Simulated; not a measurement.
# CH5B2I: a spread of methods and bases

Aim: run CH5B2I under a spread of inputs, and see what each costs and gives.

The runs use an electronic-structure code, Gaussian basis; the settings change from run to run.

### Step 1. The relaxed structure

The geometry comes from an earlier relaxation with PBE0-D4 in a triple-zeta def2 set; it is a stationary point, not always the lowest conformer. I takes a core potential in def2 sets; no spin-orbit term is included.

9 atoms, charge 0, spin multiplicity 1.

Atoms are counted from 1 here; the program's logs count them from 0.

Bond lengths: B1–B2 1.618 Å, B1–H5 1.198 Å, B1–H6 1.198 Å, B2–C3 1.539 Å, B2–I4 2.218 Å, C3–H7 1.092 Å, C3–H8 1.094 Å, C3–H9 1.097 Å. Angles: B2–B1–H5 120.7°, B2–B1–H6 120.8°, H5–B1–H6 118.5°, B1–B2–C3 153.1°, B1–B2–I4 86.2°, C3–B2–I4 120.7°, B2–C3–H7 112.7°, B2–C3–H8 111.3°, B2–C3–H9 108.9°, H7–C3–H8 109.3°, H7–C3–H9 108.4°, H8–C3–H9 105.9°.

As a file:

```mol
CH5B2I
  3D, bonds by distance, orders not assigned

  9  8  0  0  0  0  0  0  0  0999 V2000
   -0.4793    1.4148   -0.7093 B   0  0
    0.0032   -0.0126   -0.1189 B   0  0
    0.3130   -0.9880    1.0306 C   0  0
    0.3256   -0.6121   -2.2303 I   0  0
   -1.6254    1.5980   -1.0052 H   0  0
    0.3095    2.2939   -0.9079 H   0  0
    0.0252   -0.5931    2.0067 H   0  0
   -0.1737   -1.9551    0.8738 H   0  0
    1.3904   -1.1921    1.0435 H   0  0
  1  2  8  0
  2  3  8  0
  2  4  8  0
  1  5  8  0
  1  6  8  0
  3  7  8  0
  3  8  8  0
  3  9  8  0
M  END
```

### Step 2. LC-wPBE/def2-mTZVPP

This run has density fitting with def2-universal-jkfit.

Input file in.yaml:

```yaml
crystal:
  periodic: [false, false, false]
  atoms:
    - {symbol: B, position_ang: [-0.479316, 1.414752, -0.709335]}
    - {symbol: B, position_ang: [0.003193, -0.012626, -0.118895]}
    - {symbol: C, position_ang: [0.313037, -0.987996, 1.030591]}
    - {symbol: I, position_ang: [0.325649, -0.612093, -2.230336]}
    - {symbol: H, position_ang: [-1.625438, 1.598014, -1.005207]}
    - {symbol: H, position_ang: [0.309482, 2.293943, -0.907863]}
    - {symbol: H, position_ang: [0.025163, -0.593109, 2.006682]}
    - {symbol: H, position_ang: [-0.173658, -1.955115, 0.873841]}
    - {symbol: H, position_ang: [1.390391, -1.192070, 1.043523]}
basis:
  gaussian: {orbitals: def2-mTZVPP, fitting: {mean_field: def2-universal-jkfit}}
hamiltonian: {xc: {name: LC-wPBE}}
output: {forces: true}
```

Command:

```bash
$ dft run in.yaml --threads 2 --pin off --events-out ev --progress --plain --max-ram 4352MiB
```

The log of the run (excerpt; [...] marks lines left out):

```text
Functional definition: LC-wPBE
  name "LC-wPBE"
  cite "Vydrov & Scuseria, J. Chem. Phys. 125, 234109 (2006) doi:10.1063/1.2409292"
  cite "Heyd & Scuseria, J. Chem. Phys. 120, 7274 (2004) doi:10.1063/1.1668634"
  cite "Ernzerhof & Perdew, J. Chem. Phys. 109, 3313 (1998) doi:10.1063/1.476928"
  cite "Perdew, Burke & Ernzerhof, Phys. Rev. Lett. 77, 3865 (1996) doi:10.1103/PhysRevLett.77.3865"
  parent pbe
[...]
533 factors; integrals over basis functions are off by at most 2.5e-1 eV
533 factors; integrals over basis functions are off by at most 1.9e-6 eV
[...]
mean field -10569.19682019 eV, -388.4108190830 hartree, gradient 2.0e-5 eV, S^2 0.000000; 0 other end points of the search recorded, 0 dependent functions left out
[...]
reference -10569.19682020 eV, -388.4108190833 hartree; 23, 23 occupied and 95, 95 virtual orbitals, 533 factors
Total energy: -10569.19682020 eV, -388.4108190833 hartree
Atom 0 at    -0.479316     1.414752    -0.709335 Å, force    -0.075750     0.203554     0.051146 eV/Å
Atom 1 at     0.003193    -0.012626    -0.118895 Å, force     0.039560    -0.103668    -0.156325 eV/Å
Atom 2 at     0.313037    -0.987996     1.030591 Å, force     0.016213     0.003924     0.047193 eV/Å
Atom 3 at     0.325649    -0.612093    -2.230336 Å, force     0.016918    -0.051019     0.063608 eV/Å
Atom 4 at    -1.625438     1.598014    -1.005207 Å, force     0.075269    -0.031951     0.026031 eV/Å
Atom 5 at     0.309482     2.293943    -0.907863 Å, force    -0.038641    -0.073034     0.018652 eV/Å
Atom 6 at     0.025163    -0.593109     2.006682 Å, force     0.009997    -0.014739    -0.034813 eV/Å
Atom 7 at    -0.173658    -1.955115     0.873841 Å, force     0.008783     0.045930    -0.005762 eV/Å
Atom 8 at     1.390391    -1.192070     1.043523 Å, force    -0.052350     0.021004    -0.009729 eV/Å
Dipole moment:     0.066885    -0.209684     0.354323 e Å
```

It took 1.2 s on 2 threads of Intel Xeon 6975P-C, shared host.

Largest force 0.223 eV/Å, dipole 2.00 D.

### Step 3. BHLYP/x2c-TZVPPall

Options: finite nuclei, D4 dispersion.

in.yaml: that of step 2 with these lines changed.

```diff
@@ -13,4 +13,3 @@
 basis:
-  gaussian: {orbitals: def2-mTZVPP, fitting: {mean_field: def2-universal-jkfit}}
-hamiltonian: {xc: {name: LC-wPBE}}
-output: {forces: true}
+  gaussian: {orbitals: x2c-TZVPPall, nuclear_model: gaussian}
+hamiltonian: {xc: {name: BHLYP}, dispersion: d4}
```

Launched as before.

The log of the run:

```text
Functional definition: BHLYP
  name "BHLYP"
  cite "Becke, J. Chem. Phys. 98, 1372 (1993) doi:10.1063/1.464304"
  cite "Becke, Phys. Rev. A 38, 3098 (1988) doi:10.1103/PhysRevA.38.3098"
  cite "Lee, Yang & Parr, Phys. Rev. B 37, 785 (1988) doi:10.1103/PhysRevB.37.785"
  parameter a = 0.5
  exchange = (1 - a)*b88_x + a*exact_x
  correlation = lyp_c
1614 factors; their error is unknown
mean field evaluation 1: about -196090.6608 eV, gradient 4.5e1 eV
mean field evaluation 2: about -196091.5674 eV, gradient 4.1e1 eV
mean field evaluation 4: about -196095.8488 eV, gradient 2.0e0 eV
mean field evaluation 8: about -196095.8573 eV, gradient 3.2e-2 eV
mean field evaluation 16: about -196096.3485 eV, gradient 1.1e-4 eV
mean field -196096.34852403 eV, -7206.4078893791 hartree, gradient 3.8e-5 eV, S^2 0.000000; 0 other end points of the search recorded, 0 dependent functions left out
reference -196096.34870094 eV, -7206.4078958805 hartree; 37, 37 occupied and 186, 186 virtual orbitals, 1614 factors
Total energy: -196096.60612449 eV, -7206.4173560214 hartree
Relativity: scalar
```

It took 3.2 s on 2 threads of Intel Xeon 6975P-C, shared host; peak memory 0.49 GiB.

### Step 4. CCSDT/STO-3G

in.yaml: that of step 3 with these lines changed.

```diff
@@ -13,3 +13,4 @@
 basis:
-  gaussian: {orbitals: x2c-TZVPPall, nuclear_model: gaussian}
-hamiltonian: {xc: {name: BHLYP}, dispersion: d4}
+  gaussian: {orbitals: STO-3G}
+hamiltonian: {xc: {name: HF}}
+correlation: {method: ccsdt}
```

Launched as before.

The log of the run (excerpt; [...] marks lines left out):

```text
Functional definition: HF
  name "HF"
  cite "Fock, Z. Phys. 61, 126 (1930) doi:10.1007/BF01340294"
  parent pbe
[...]
738 factors; integrals over basis functions are off by at most 6.0e-8 eV
[...]
mean field -188840.36288274 eV, -6939.7553353454 hartree, gradient 1.8e-6 eV, S^2 0.000000; 0 other end points of the search recorded, 0 dependent functions left out
21 core orbitals not correlated: weight in the atoms' cores, before any rotation towards them, 1.000 or more for the frozen orbitals, at most 0.000 for the correlated occupied ones
reference -188840.36288274 eV, -6939.7553353454 hartree; 16, 16 occupied and 10, 10 virtual orbitals, 738 factors
second order -3.50806113 eV of doubles, -0.00000000 eV of singles
cycle   1  -4.23369389 eV  change   -7.3e-1 eV  update   8.7e-2
[...]
cycle  13  -4.73787083 eV  change   -7.9e-7 eV  update   1.1e-6
Total energy: -188845.10075356 eV, -6939.9294488867 hartree
```

It took 1.8 s on 2 threads of Intel Xeon 6975P-C, shared host.

T1 0.010.

### Step 5. BHLYP/def2-TZVPD

Set apart from the defaults: charge +1, multiplicity 2, restricted open-shell orbitals, atoms shaken by 0.15 Å, D3(BJ) with three-body dispersion.

Input file in.yaml:

```yaml
crystal:
  periodic: [false, false, false]
  atoms:
    - {symbol: B, position_ang: [-0.484864, 1.487898, -0.573581]}
    - {symbol: B, position_ang: [0.046246, 0.130293, -0.006345]}
    - {symbol: C, position_ang: [0.236297, -1.186172, 1.103773]}
    - {symbol: I, position_ang: [0.314169, -0.530114, -2.243313]}
    - {symbol: H, position_ang: [-1.471738, 1.302296, -1.078630]}
    - {symbol: H, position_ang: [0.079599, 2.082484, -0.821993]}
    - {symbol: H, position_ang: [0.388897, -0.655103, 1.881179]}
    - {symbol: H, position_ang: [-0.268366, -2.170196, 1.093394]}
    - {symbol: H, position_ang: [1.420716, -1.183872, 1.174281]}
basis:
  gaussian: {orbitals: def2-TZVPD}
total_charge: 1
magnetization: {spin_polarized: false, initial_magnetization: 1}
hamiltonian: {xc: {name: BHLYP}, dispersion: d3bjatm}
output: {forces: true}
```

The command is unchanged.

The log of the run (excerpt; [...] marks lines left out):

```text
Functional definition: BHLYP
  name "BHLYP"
  cite "Becke, J. Chem. Phys. 98, 1372 (1993) doi:10.1063/1.464304"
  cite "Becke, Phys. Rev. A 38, 3098 (1988) doi:10.1103/PhysRevA.38.3098"
  cite "Lee, Yang & Parr, Phys. Rev. B 37, 785 (1988) doi:10.1103/PhysRevB.37.785"
[...]
1392 factors; their error is unknown
[...]
mean field -10555.95631745 eV, -387.9242395821 hartree, gradient 3.3e-6 eV, S^2 0.750000; 5 other end points of the search recorded, 0 dependent functions left out
[...]
reference -10555.95649323 eV, -387.9242460420 hartree; 23, 22 occupied and 192, 193 virtual orbitals, 1392 factors
Total energy: -10556.25081977 eV, -387.9350623427 hartree
Atom 0 at    -0.484864     1.487898    -0.573581 Å, force   -10.779299   -12.919708     5.405593 eV/Å
Atom 1 at     0.046246     0.130293    -0.006345 Å, force    -0.445554    -4.795315     2.709237 eV/Å
Atom 2 at     0.236297    -1.186172     1.103773 Å, force     2.859476     0.287541    -6.927420 eV/Å
Atom 3 at     0.314169    -0.530114    -2.243313 Å, force     0.204915    -0.362969    -0.243613 eV/Å
Atom 4 at    -1.471738     1.302296    -1.078630 Å, force    -1.924328     0.169660    -0.508404 eV/Å
Atom 5 at     0.079599     2.082484    -0.821993 Å, force    12.585914    14.592416    -5.506159 eV/Å
Atom 6 at     0.388897    -0.655103     1.881179 Å, force    -1.422908     3.280423     6.595753 eV/Å
Atom 7 at    -0.268366    -2.170196     1.093394 Å, force     0.501607     1.187136    -0.076677 eV/Å
Atom 8 at     1.420716    -1.183872     1.174281 Å, force    -1.579822    -1.439183    -1.448311 eV/Å
Dipole moment:    -0.008348     0.116517     0.617800 e Å
```

Run time: 30 s. Hardware: 2 threads of Intel Xeon 6975P-C, shared host; peak memory 0.97 GiB.

Largest force 20.041 eV/Å.

### Step 6. PBE0/def2-TZVP

This run has charge +1, multiplicity 2, atoms shaken by 0.15 Å, D3(BJ) dispersion.

Input file in.yaml:

```yaml
crystal:
  periodic: [false, false, false]
  atoms:
    - {symbol: B, position_ang: [-0.777537, 1.350011, -0.952671]}
    - {symbol: B, position_ang: [0.029039, -0.099540, -0.113834]}
    - {symbol: C, position_ang: [0.624576, -0.938972, 0.978675]}
    - {symbol: I, position_ang: [0.364499, -0.667520, -2.354330]}
    - {symbol: H, position_ang: [-1.658085, 1.674166, -0.871522]}
    - {symbol: H, position_ang: [0.203895, 2.268234, -0.793143]}
    - {symbol: H, position_ang: [-0.136819, -0.511236, 1.882506]}
    - {symbol: H, position_ang: [-0.042956, -2.091417, 0.875415]}
    - {symbol: H, position_ang: [1.338161, -0.951449, 1.031885]}
basis:
  gaussian: {orbitals: def2-TZVP}
total_charge: 1
magnetization: {spin_polarized: true, initial_magnetization: 1}
hamiltonian: {xc: {name: PBE0}, dispersion: d3bj}
output: {forces: true}
```

Same command.

The log of the run (excerpt; [...] marks lines left out):

```text
Functional definition: PBE0
  name "PBE0"
  cite "Adamo & Barone, J. Chem. Phys. 110, 6158 (1999) doi:10.1063/1.478522"
  cite "Perdew, Burke & Ernzerhof, Phys. Rev. Lett. 77, 3865 (1996) doi:10.1103/PhysRevLett.77.3865"
  parent pbe
[...]
1156 factors; their error is unknown
[...]
mean field -10551.96489426 eV, -387.7775574853 hartree, gradient 3.6e-5 eV, S^2 0.759148; 4 other end points of the search recorded, 0 dependent functions left out
[...]
reference -10551.96492666 eV, -387.7775586760 hartree; 23, 22 occupied and 150, 151 virtual orbitals, 1156 factors
Total energy: -10552.13993069 eV, -387.7839899557 hartree
Atom 0 at    -0.777537     1.350011    -0.952671 Å, force    13.622335    -2.939087     0.691618 eV/Å
Atom 1 at     0.029039    -0.099540    -0.113834 Å, force     0.389298    -0.110852    -2.158969 eV/Å
Atom 2 at     0.624576    -0.938972     0.978675 Å, force   -48.343899    -0.145648    -2.120850 eV/Å
Atom 3 at     0.364499    -0.667520    -2.354330 Å, force    -0.870604     1.030970     1.049551 eV/Å
Atom 4 at    -1.658085     1.674166    -0.871522 Å, force   -11.399871     3.175861     0.112738 eV/Å
Atom 5 at     0.203895     2.268234    -0.793143 Å, force    -1.300075    -1.976594    -0.295613 eV/Å
Atom 6 at    -0.136819    -0.511236     1.882506 Å, force     2.719966    -0.979552    -1.496951 eV/Å
Atom 7 at    -0.042956    -2.091417     0.875415 Å, force     2.382754     3.213678     0.005703 eV/Å
Atom 8 at     1.338161    -0.951449     1.031885 Å, force    42.800096    -1.268777     4.212773 eV/Å
Dipole moment:    -0.223456     0.205764     0.962324 e Å
```

Run time: 6 s. Hardware: 2 threads of Intel Xeon 6975P-C, shared host; peak memory 0.48 GiB.

Largest force 48.391 eV/Å, ⟨S²⟩ 0.759.

(Part 1 of 2 ends here.)
